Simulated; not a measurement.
# Nb3Ir: one candidate structure, part 2 of 4

Where does Nb3Ir go from the start given, Cu3Au (L1_2) type (Pm-3m, No. 221)?

DFT PBE, scalar-relativistic, plane waves, PAW.

**4. The relaxation (candidate A)**

Contents of input.yaml:

```yaml
crystal:
  lattice:
    - [4.1102784893, 0.0, 0.0]
    - [0.0, 4.1102784893, 0.0]
    - [0.0, 0.0, 4.1102784893]
  atoms:
    - { symbol: Nb, position: [0.0, 0.5, 0.5] }
    - { symbol: Nb, position: [0.5, 0.0, 0.5] }
    - { symbol: Nb, position: [0.5, 0.5, 0.0] }
    - { symbol: Ir, position: [0.0, 0.0, 0.0] }
basis:
  ecutwfc: 420
kpoints:
  mp_grid: { grid: [12, 12, 12] }
hamiltonian:
  xc: pbe
scf:
  occupations: { method: gaussian, width: 0.1 }
output:
  forces: true
  stress: true
  eigenvalues: true
relax:
  adjacent_minimum: "off"
  f_tol: 0.01
  max_steps: 80
  cell: { stress_tol: 0.05 }
```

The run is started by

```sh
dft run input.yaml --threads 1 --pin off --max-ram 2560MiB --backend cpu --events-out ev --progress --plain --runs-dir out
```

The log of the run:

```text
Warning: RAYON_NUM_THREADS=1 ignored (pool sized by the plan → 1); use --threads N
Engine: dft, x86_64-unknown-linux-gnu
Pseudopotentials: kind: paw
Pseudopotential: Nb, paw, valence charge 13, recommended cutoff 420 eV (normal), Nb.paw
Pseudopotential: Ir, paw, valence charge 17, recommended cutoff 420 eV (normal), Ir.paw
Functional definition: PBE
  parameter kappa = 0.804
  parameter beta = 0.06672455060314922
  exchange = pbe_x(kappa = kappa, mu = beta*pi^2/3)
  correlation = pbe_c(beta = beta)
Crystal: 4 atoms, lattice volume = 69.441 Å³
Basis set: ecut = 420 eV, 1357 PW (Γ), exchange–correlation on 60×60×60 points (8 copies of the dense FFT grid, shifted against one another)
Bands: 34, of which v1, the nominal top of the filled ones, is band 28 counted from 1 (27 counted from 0)
Symmetry: 48 space group operations
Space group: Pm-3m (ITA 221), of the structure as read, at distance tolerance 4.1e-5 Å
k-points: 84 of 1728
Non-local potential: Nb, projectors of the file, l = 0: 3, l = 1: 2, l = 2: 2, l = 3: 1
Non-local potential: Ir, projectors of the file, l = 0: 3, l = 1: 2, l = 2: 2, l = 3: 1
PAW form: soft (Blöchl's): semilocal exchange-correlation on the pseudo side does not see the compensation charge
PAW one-centre angular grid: Nb, 590 points (default); XC on 64 Gauss nodes
PAW one-centre angular grid: Ir, 590 points (default); XC on 64 Gauss nodes
Initial density: superposition of atomic densities (neutral atoms: chi_scale 0, normalization atom), corrected by the library's trained network
Initial wavefunctions: pseudopotential atomic-orbital guess
Functional: x = pbe(κ = 0.804, μ = 0.2195149727645171), c = pbe(β = 0.06672455060314922)
SCF iter   1: F=—  HF=-25592.654572 eV  |F-HF|=—  |Δ(HF+E_count)|=         —  Δρ=5.15e-3  dr2=1.16e-2  ethr=1.77e-3  ⟨swp⟩=4.5  Hψ=9333  notcnv=0
preconditioner: auto → Kerker (q_TF=auto, 2.632 Å⁻¹)  [metal: Δε(μ)=0.027 eV  Ē_g=4.102 eV  σ=0.100 eV  W_gap=0.15  n_scr=18 (ndim 8)  ℏωp=21.8 eV  f_vac=0.000  D(μ)=4.04/eV (n_scr^D=32)]
SCF iter   2: F=—  HF=-25592.654352 eV  |F-HF|=—  |Δ(HF+E_count)|=   2.20e-4  Δρ=2.62e-3  dr2=2.94e-3  ethr=2.06e-5  ⟨swp⟩=2.0  Hψ=4077  notcnv=0
SCF iter   3: F=—  HF=-25592.653606 eV  |F-HF|=—  |Δ(HF+E_count)|=   7.46e-4  Δρ=3.01e-4  dr2=3.54e-5  ethr=5.25e-6  ⟨swp⟩=2.4  Hψ=4977  notcnv=0
SCF iter   4: F=—  HF=-25592.653596 eV  |F-HF|=—  |Δ(HF+E_count)|=   9.62e-6  Δρ=7.17e-5  dr2=5.76e-6  ethr=6.32e-8  ⟨swp⟩=2.0  Hψ=3608  notcnv=0
SCF iter   5: F=—  HF=-25592.653596 eV  |F-HF|=—  |Δ(HF+E_count)|=   5.30e-7  Δρ=1.67e-5  dr2=1.65e-7  ethr=1.03e-8  ⟨swp⟩=2.0  Hψ=3347  notcnv=0
SCF iter   6: F=-25592.653596 eV  HF=-25592.653596 eV  |F-HF|=1.95e-9  |Δ(HF+E_count)|=   4.45e-9  Δρ=3.29e-6  dr2=6.86e-9  ethr=1.79e-10  ⟨swp⟩=5.9  Hψ=9008  notcnv=0
SCF 1 converged in 6 iterations: F = -25592.653596 eV  dr2 = 6.86e-9
relax step   1: F+E_penalty+E_count = -25592.65359581 eV  Δ(F+E_penalty+E_count) = +0.000e0 eV  max|allowed force component| = 1.504e-28 eV/Å  Δτ_max = 0.0000 Å  P = -1.284 GPa  Ω = 69.441 Å³  (6 SCF iters, dr2 threshold 1.00e-7 eV, accepted)
Crystal: 4 atoms, lattice volume = 67.621 Å³
Initial density: handed on by an earlier stage of this run
Initial wavefunctions: those handed on with the density
iter 1 solved again at ethr=2.85e-5 eV; its pass at ethr=3.10e-3 eV (dr2=1.60e-2 eV) is discarded
SCF iter   1: F=—  HF=-25592.638934 eV  |F-HF|=—  |Δ(HF+E_count)|=         —  Δρ=3.25e-3  dr2=1.50e-2  ethr=2.85e-5  ⟨swp⟩=1.0  Hψ=13561  notcnv=0
preconditioner: auto → Kerker (q_TF=auto, 2.644 Å⁻¹)  [metal: Δε(μ)=0.015 eV  Ē_g=4.220 eV  σ=0.100 eV  W_gap=0.08  n_scr=18 (ndim 8)  ℏωp=22.1 eV  f_vac=0.000  D(μ)=3.87/eV (n_scr^D=32)]
SCF iter   2: F=—  HF=-25592.637629 eV  |F-HF|=—  |Δ(HF+E_count)|=   1.31e-3  Δρ=1.40e-3  dr2=2.84e-3  ethr=2.68e-5  ⟨swp⟩=1.2  Hψ=2880  notcnv=0
SCF iter   3: F=—  HF=-25592.637361 eV  |F-HF|=—  |Δ(HF+E_count)|=   2.68e-4  Δρ=2.10e-4  dr2=3.16e-5  ethr=5.07e-6  ⟨swp⟩=2.0  Hψ=3396  notcnv=0
SCF iter   4: F=—  HF=-25592.637350 eV  |F-HF|=—  |Δ(HF+E_count)|=   1.06e-5  Δρ=4.69e-5  dr2=2.72e-6  ethr=5.64e-8  ⟨swp⟩=2.0  Hψ=4862  notcnv=0
iter 5 did not close the SCF: its close was put off for the readings that it lacked (scf_convergence_deferred on its scf_iter line)
SCF iter   5: F=-25592.637350 eV  HF=-25592.637350 eV  |F-HF|=2.76e-7  |Δ(HF+E_count)|=   4.84e-7  Δρ=1.77e-5  dr2=3.24e-7  ethr=4.85e-9  ⟨swp⟩=2.0  Hψ=3721  notcnv=0
SCF iter   6: F=-25592.637350 eV  HF=-25592.637350 eV  |F-HF|=1.79e-9  |Δ(HF+E_count)|=   5.07e-8  Δρ=2.18e-6  dr2=3.82e-9  ethr=5.79e-10  ⟨swp⟩=2.1  Hψ=9013  notcnv=0
SCF 2 converged in 6 iterations: F = -25592.637350 eV  dr2 = 3.82e-9
relax step   2: F+E_penalty+E_count = -25592.63734978 eV  Δ(F+E_penalty+E_count) = +1.625e-2 eV  max|allowed force component| = 4.233e-30 eV/Å  Δτ_max = 0.0000 Å  P = +4.354 GPa  Ω = 67.621 Å³  energy of the carried Pulay correction = +4.584e-4 eV  (6 SCF iters, dr2 threshold 4.00e-7 eV, rejected (line search))
Crystal: 4 atoms, lattice volume = 69.018 Å³
iter 1 solved again at ethr=1.55e-5 eV; its pass at ethr=3.10e-3 eV (dr2=8.70e-3 eV) is discarded
SCF iter   1: F=—  HF=-25592.656465 eV  |F-HF|=—  |Δ(HF+E_count)|=         —  Δρ=2.56e-3  dr2=9.66e-3  ethr=1.55e-5  ⟨swp⟩=1.5  Hψ=13182  notcnv=0
preconditioner: auto → Kerker (q_TF=auto, 2.635 Å⁻¹)  [metal: Δε(μ)=0.032 eV  Ē_g=4.151 eV  σ=0.100 eV  W_gap=0.18  n_scr=18 (ndim 8)  ℏωp=21.9 eV  f_vac=0.000  D(μ)=4.00/eV (n_scr^D=32)]
SCF iter   2: F=—  HF=-25592.655640 eV  |F-HF|=—  |Δ(HF+E_count)|=   8.26e-4  Δρ=1.09e-3  dr2=1.79e-3  ethr=1.55e-5  ⟨swp⟩=1.3  Hψ=2890  notcnv=0
SCF iter   3: F=—  HF=-25592.655471 eV  |F-HF|=—  |Δ(HF+E_count)|=   1.68e-4  Δρ=1.65e-4  dr2=1.98e-5  ethr=3.20e-6  ⟨swp⟩=2.0  Hψ=3348  notcnv=0
SCF iter   4: F=—  HF=-25592.655457 eV  |F-HF|=—  |Δ(HF+E_count)|=   1.39e-5  Δρ=3.86e-5  dr2=1.84e-6  ethr=3.54e-8  ⟨swp⟩=2.0  Hψ=4861  notcnv=0
SCF iter   5: F=—  HF=-25592.655460 eV  |F-HF|=—  |Δ(HF+E_count)|=   2.34e-6  Δρ=1.64e-5  dr2=2.86e-7  ethr=3.29e-9  ⟨swp⟩=2.0  Hψ=3743  notcnv=0
SCF iter   6: F=—  HF=-25592.655460 eV  |F-HF|=—  |Δ(HF+E_count)|=   4.17e-8  Δρ=2.55e-6  dr2=5.81e-9  ethr=5.11e-10  ⟨swp⟩=2.0  Hψ=3462  notcnv=0
SCF iter   7: F=—  HF=-25592.655460 eV  |F-HF|=—  |Δ(HF+E_count)|=   1.49e-9  Δρ=5.64e-7  dr2=2.53e-10  ethr=1.04e-11  ⟨swp⟩=2.0  Hψ=3599  notcnv=0
SCF iter   8: F=-25592.655460 eV  HF=-25592.655460 eV  |F-HF|=3.64e-12  |Δ(HF+E_count)|=  1.46e-11  Δρ=6.99e-8  dr2=3.60e-12  ethr=1.00e-12  ⟨swp⟩=4.1  Hψ=8968  notcnv=0
SCF 3 converged in 8 iterations: F = -25592.655460 eV  dr2 = 3.60e-12
relax step   3: F+E_penalty+E_count = -25592.65545960 eV  Δ(F+E_penalty+E_count) = -1.864e-3 eV  max|allowed force component| = 8.418e-30 eV/Å  Δτ_max = 0.0000 Å  P = -0.041 GPa  Ω = 69.018 Å³  energy of the carried Pulay correction = +1.055e-4 eV  (8 SCF iters, accepted)
Initial wavefunctions: pseudopotential atomic-orbital guess (no wavefunctions were taken with the density)
iter 1 solved again at ethr=5.33e-8 eV; its pass at ethr=3.10e-3 eV (dr2=2.99e-5 eV) is discarded
SCF iter   1: F=—  HF=-25592.655368 eV  |F-HF|=—  |Δ(HF+E_count)|=         —  Δρ=1.23e-5  dr2=1.53e-8  ethr=5.33e-8  ⟨swp⟩=3.0  Hψ=16614  notcnv=0
preconditioner: auto → Kerker (q_TF=auto, 2.635 Å⁻¹)  [metal: Δε(μ)=0.025 eV  Ē_g=4.139 eV  σ=0.100 eV  W_gap=0.14  n_scr=18 (ndim 8)  ℏωp=21.9 eV  f_vac=0.000  D(μ)=4.01/eV (n_scr^D=32)]
SCF iter   2: F=—  HF=-25592.655357 eV  |F-HF|=—  |Δ(HF+E_count)|=   1.09e-5  Δρ=6.48e-6  dr2=4.19e-9  ethr=2.73e-11  ⟨swp⟩=2.0  Hψ=5162  notcnv=0
SCF iter   3: F=—  HF=-25592.655357 eV  |F-HF|=—  |Δ(HF+E_count)|=   2.36e-9  Δρ=4.36e-7  dr2=7.70e-11  ethr=7.48e-12  ⟨swp⟩=2.1  Hψ=4970  notcnv=0
iter 4 did not close the SCF: its close was put off for the readings that it lacked (scf_convergence_deferred on its scf_iter line)
SCF iter   4: F=-25592.655357 eV  HF=-25592.655357 eV  |F-HF|=7.28e-12  |Δ(HF+E_count)|=  3.64e-12  Δρ=1.45e-7  dr2=4.69e-12  ethr=1.00e-12  ⟨swp⟩=1.0  Hψ=2856  notcnv=0
iter 5 did not close the SCF: its close was put off for the readings that it lacked (scf_convergence_deferred on its scf_iter line)
SCF iter   5: F=-25592.655357 eV  HF=-25592.655357 eV  |F-HF|=7.28e-12  |Δ(HF+E_count)|=    0.00e0  Δρ=2.24e-8  dr2=2.63e-13  ethr=1.00e-12  ⟨swp⟩=1.0  Hψ=2856  notcnv=0
iter 6 did not close the SCF: its close was put off for the readings that it lacked (scf_convergence_deferred on its scf_iter line)
SCF iter   6: F=-25592.655357 eV  HF=-25592.655357 eV  |F-HF|=7.28e-12  |Δ(HF+E_count)|=    0.00e0  Δρ=7.80e-9  dr2=4.13e-14  ethr=1.00e-12  ⟨swp⟩=1.0  Hψ=2856  notcnv=0
iter 7 did not close the SCF: its close was put off for the readings that it lacked (scf_convergence_deferred on its scf_iter line)
SCF iter   7: F=-25592.655357 eV  HF=-25592.655357 eV  |F-HF|=3.64e-12  |Δ(HF+E_count)|=  3.64e-12  Δρ=1.95e-9  dr2=1.90e-15  ethr=1.00e-12  ⟨swp⟩=1.0  Hψ=2856  notcnv=0
SCF iter   8: F=-25592.655357 eV  HF=-25592.655357 eV  |F-HF|=1.46e-11  |Δ(HF+E_count)|=  3.64e-12  Δρ=5.72e-10  dr2=1.57e-16  ethr=1.00e-12  ⟨swp⟩=1.0  Hψ=6048  notcnv=0
SCF 4 converged in 8 iterations: F = -25592.655357 eV  dr2 = 1.57e-16
relax step   4: F+E_penalty+E_count = -25592.65535657 eV  Δ(F+E_penalty+E_count) = +1.030e-4 eV  max|allowed force component| = 1.076e-29 eV/Å  Δτ_max = 0.0000 Å  P = -0.040 GPa  Ω = 69.018 Å³  stress off target by 4.04e-2 GPa  SCF on the basis re-selected at this cell (its energy is not comparable with the rows above)  (8 SCF iters)
basis re-selected at this cell: Δ(F+E_penalty+E_count) = +1.030e-4 eV, ΔP = +0.001 GPa vs the last step (what re-selecting the basis moved, of the pressure what is left beyond the Pulay correction that the steps carried, after the strain that the cell walked since its last selection, with what the two solves' SCF thresholds leave and, on support functions, any second-order correction that the steps lacked; it is no measure of the basis error at this ecutwfc). This SCF's stress stands 4.04e-2 GPa from its target on what of the cell is left free (relax.cell.stress_tol is 5.00e-2 GPa) and its largest allowed force component is 1.08e-29 eV/Å (relax.f_tol is 1.00e-2 eV/Å): within both
SCF converged after 8 iterations
Free energy (F): -25592.655357 eV
Harris-Foulkes:  -25592.655357 eV  (|F-HF|=1.46e-11)
Internal energy: -25592.635294 eV  (E = F + TS)
E sigma→0 (E₀):  -25592.645325 eV
Entropy (-TS):   -0.020063 eV (-5.016 meV/atom)
Fermi energy:    19.224577 eV
--- Per-component energies (eV) ---
  E_band       = -337.790542
  E_kinetic    = 1805.692816
  E_local      = -3388.670292  (includes V_loc(G=0)·N_el)
  E_nonlocal   = 431.368797
  E_hartree    = 1153.693995
  E_xc         = -794.815575
  E_vxc        = -939.207257  (∫ρ·V_xc dr)
  E_paw        = -18443.166603  (= ΣΔE_a)
  E_vpaw       = -554.362684  (= ΣTr[D̂ρ^β])
  E_aug_tail   = 0.000088  (compensation charges beyond the density's cutoff)
  E_ewald      = -6356.738520
  E_smearing   = -0.020063  (= −TS)
  E_closure    = -0.000000  (closes the sum)
  Σ components = -25592.655357   (vs F -25592.655357, Δ=0.00e0)
--- Forces (eV/Å), atoms counted from 1 ---
  atom   1  Nb    -0.00000000     0.00000000    -0.00000000
  atom   2  Nb    -0.00000000     0.00000000    -0.00000000
  atom   3  Nb     0.00000000     0.00000000    -0.00000000
  atom   4  Ir    -0.00000000     0.00000000     0.00000000
  max |Σ_I F_I| component: 1.56e-29 eV/Å
--- Stress (GPa, compression-positive) ---
       -0.040431       0.000000      -0.000000
        0.000000      -0.040431      -0.000000
       -0.000000      -0.000000      -0.040431
  P = ⅓ Tr σ = -0.0404 GPa (-0.404 kbar)
--- Band table (eV; the first three rows and the last of 84) ---
  k-point 0: bands = ["-72.5650", "-35.4917", "-35.2228", "-35.2228", "-29.4296", "-29.4296", "-29.4296", "-11.9548", "-11.9548", "-11.9548", "-11.3246", "-11.3246", "-11.3246", "-10.9450", "-10.9450", "-10.9450", "11.9832", "14.2678", "14.2678", "14.5195", "14.9263", "14.9263", "14.9263", "18.4318", "18.4318", "18.4318", "20.6136", "20.6136", "22.6982", "22.6982", "22.6982", "23.1725", "23.1725", "23.1725"]
  k-point 1: bands = ["-72.5650", "-35.4878", "-35.2270", "-35.2227", "-29.4296", "-29.4296", "-29.4294", "-11.9455", "-11.9455", "-11.9405", "-11.3283", "-11.3283", "-11.3266", "-10.9652", "-10.9525", "-10.9525", "12.0737", "14.3246", "14.3315", "14.5922", "14.9635", "14.9901", "14.9901", "18.3586", "18.4755", "18.4755", "20.4855", "20.6330", "21.9730", "21.9730", "22.4064", "23.1609", "23.2745", "23.3762"]
  k-point 2: bands = ["-72.5650", "-35.4763", "-35.2390", "-35.2226", "-29.4294", "-29.4294", "-29.4290", "-11.9187", "-11.9187", "-11.8984", "-11.3395", "-11.3395", "-11.3320", "-11.0236", "-10.9731", "-10.9731", "12.3384", "14.4817", "14.5133", "14.8077", "15.0727", "15.1791", "15.1791", "18.1529", "18.5954", "18.5954", "20.0901", "20.6898", "21.0469", "21.0469", "21.7415", "22.8335", "23.1319", "23.2257"]
  k-point 83: bands = ["-72.5649", "-35.3106", "-35.3106", "-35.3106", "-29.4326", "-29.4326", "-29.4326", "-12.3055", "-11.8719", "-11.8719", "-11.8719", "-10.9835", "-10.9835", "-10.9835", "-10.9695", "-10.9695", "13.8074", "14.6349", "14.6349", "14.6349", "17.0616", "17.0616", "18.1725", "18.1725", "18.1725", "19.1253", "19.1253", "19.1253", "20.2819", "20.2819", "20.2819", "21.0451", "22.8093", "22.8093"]
--- Relaxed structure (3 steps of the walk, 2 accepted, 1 SCFs on fresh bases) ---
  F+E_penalty+E_count = -25592.65535657 eV   max|allowed force component| = 1.076e-29 eV/Å   (the final SCF, on the basis selected at the relaxed cell)
  cell:  # Å, volume = 69.0176 Å³
    - [4.10191484706976, 3.209883240645393e-35, -6.419766481290786e-35]
    - [3.209883240645393e-35, 4.10191484706976, 0.0]
    - [3.209883240645393e-35, 1.6049416203226965e-35, 4.10191484706976]
  atoms:
    - { symbol: Nb, position: [-3.550767917357482e-48, 0.5, 0.5] }
    - { symbol: Nb, position: [0.5, 4.4334484628654295e-49, 0.5] }
    - { symbol: Nb, position: [0.5, 0.5, 4.8831411253384414e-48] }
    - { symbol: Ir, position: [-2.1307839419712058e-46, -1.0210006388612028e-47, -2.219566606220006e-48] }
```

It took 59 s on 1 thread of Intel Xeon Platinum 8259CL at 2.50GHz (Skylake/Cascade Lake), shared host; peak memory 0.51 GiB.

The steps of the relaxation:

| step | energy from step 1 (eV/cell) | largest force component (eV/Å) | pressure (GPa) | volume (Å³) |
| --- | --- | --- | --- | --- |
| 1 | 0.0000 | 0.0000 | -1.28 | 69.44 |
| 2 | 0.0162 | 0.0000 | 4.35 | 67.62 |
| 3 | -0.0019 | 0.0000 | -0.04 | 69.02 |
| 4 | -0.0018 | 0.0000 | -0.04 | 69.02 |

Step 1 is the start. Step 4 repeats the geometry before it on a plane-wave basis chosen anew for that cell, so its energy need not be comparable with the rows above. Step 2 was tried and not accepted.

|  | before | after | change |
| --- | --- | --- | --- |
| a (Å) | 4.110 | 4.102 | -0.2 % |
| b (Å) | 4.110 | 4.102 | -0.2 % |
| c (Å) | 4.110 | 4.102 | -0.2 % |
| volume (Å³/atom) | 17.36 | 17.25 | -0.6 % |
| shortest distance (Å) | 2.906 | 2.900 | -0.2 % |
| space group (0.01 Å) | Pm-3m | Pm-3m | same |

Forces and stress were held to the start's 48 operations: a distortion of lower symmetry was not tested.

(Part 2 of 4 ends here.)
